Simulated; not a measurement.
# LiAl4Ga4N8: the cost of one run

Method: DFT PBE, scalar-relativistic, plane waves, PAW.

2 further runs of the same task are left out: 2 set aside as unsound or not needed.

## 1. The system as given

The conventional cell has a = 3.168 Å, b = 3.168 Å, c = 4.463 Å, α = 90.00°, β = 90.00°, γ = 90.00°. Around Al (site symmetry -4m2) lie 4 N at 1.91 Å. Ga (site symmetry -4m2) has 4 N at 1.97 Å as nearest neighbours. N (site symmetry 2mm) has 2 Al at 1.91 Å and 2 Ga at 1.97 Å as nearest neighbours.

Structure file:

```
CELL_PARAMETERS angstrom
3.16827 0.00000 0.00000
0.00000 3.16827 0.00000
0.00000 0.00000 4.46314
ATOMIC_POSITIONS crystal
Al 0.50000 0.50000 0.50000
Ga 0.00000 0.00000 0.00000
N 0.50000 0.00000 0.73827
N 0.00000 0.50000 0.26173
```

It goes back to an entry of the Materials Project, which need not be the stable form.

This cell was relaxed beforehand with the same method: volume 11.20 Å³/atom, gap on the mesh 2.65 eV.

## 2. Relaxing the first end

The supercell's rows are 1 -1 1; -1 -1 -1; 1 1 -1 in vectors of the relaxed cell. Atom 17 is the Li that will move.

input.yaml reads:

```yaml
crystal:
  lattice:
    - [3.1682734788, -3.1682734788, 4.4631407532]
    - [-3.1682734788, -3.1682734788, -4.4631407532]
    - [3.1682734788, 3.1682734788, -4.4631407532]
  atoms:
    - { symbol: Al, position: [0.5, 0.0, 0.0] }
    - { symbol: Al, position: [0.0, 0.0, 0.5] }
    - { symbol: Al, position: [0.0, 0.5, 0.0] }
    - { symbol: Al, position: [0.5, 0.5, 0.5] }
    - { symbol: Ga, position: [0.0, 0.5, 0.5] }
    - { symbol: Ga, position: [0.5, 0.5, 0.0] }
    - { symbol: Ga, position: [0.5, 1.0, 0.5] }
    - { symbol: Ga, position: [0.0, 1.0, 0.0] }
    - { symbol: "N", position: [0.75, 0.1308625414, 0.8808625414] }
    - { symbol: "N", position: [0.25, 0.1308625414, 0.3808625414] }
    - { symbol: "N", position: [0.25, 0.6308625414, 0.8808625414] }
    - { symbol: "N", position: [0.75, 0.6308625414, 0.3808625414] }
    - { symbol: "N", position: [0.25, 0.1191374586, 0.8691374586] }
    - { symbol: "N", position: [0.75, 0.1191374586, 0.3691374586] }
    - { symbol: "N", position: [0.75, 0.6191374586, 0.8691374586] }
    - { symbol: "N", position: [0.25, 0.6191374586, 0.3691374586] }
    - { symbol: Li, position: [0.764350429, 0.387624459, 0.6354508996] }
total_charge: 1
basis:
  ecutwfc: 420
  xc_grid: 2
kpoints:
  mp_grid: { grid: [3, 3, 3], shift: [0.0, 0.0, 0.0] }
hamiltonian:
  xc: pbe
scf:
  occupations: { method: gaussian, width: 0.02 }
output:
  forces: true
  stress: false
  eigenvalues: true
  write_density: true
  write_potential: true
  elf: true
  volumetric_format: npy
relax:
  adjacent_minimum: "off"
  f_tol: 0.02
  max_steps: 60
```

Started as:

```
$ dft run input.yaml --threads 4 --pin off --max-ram 8192MiB --backend cpu --events-out ev --progress --plain --runs-dir out
```

What time and memory should one allow on 4 threads of AMD EPYC 7R43 (Zen 3), shared host?

About 27 s, with a peak of 0.74 GiB.
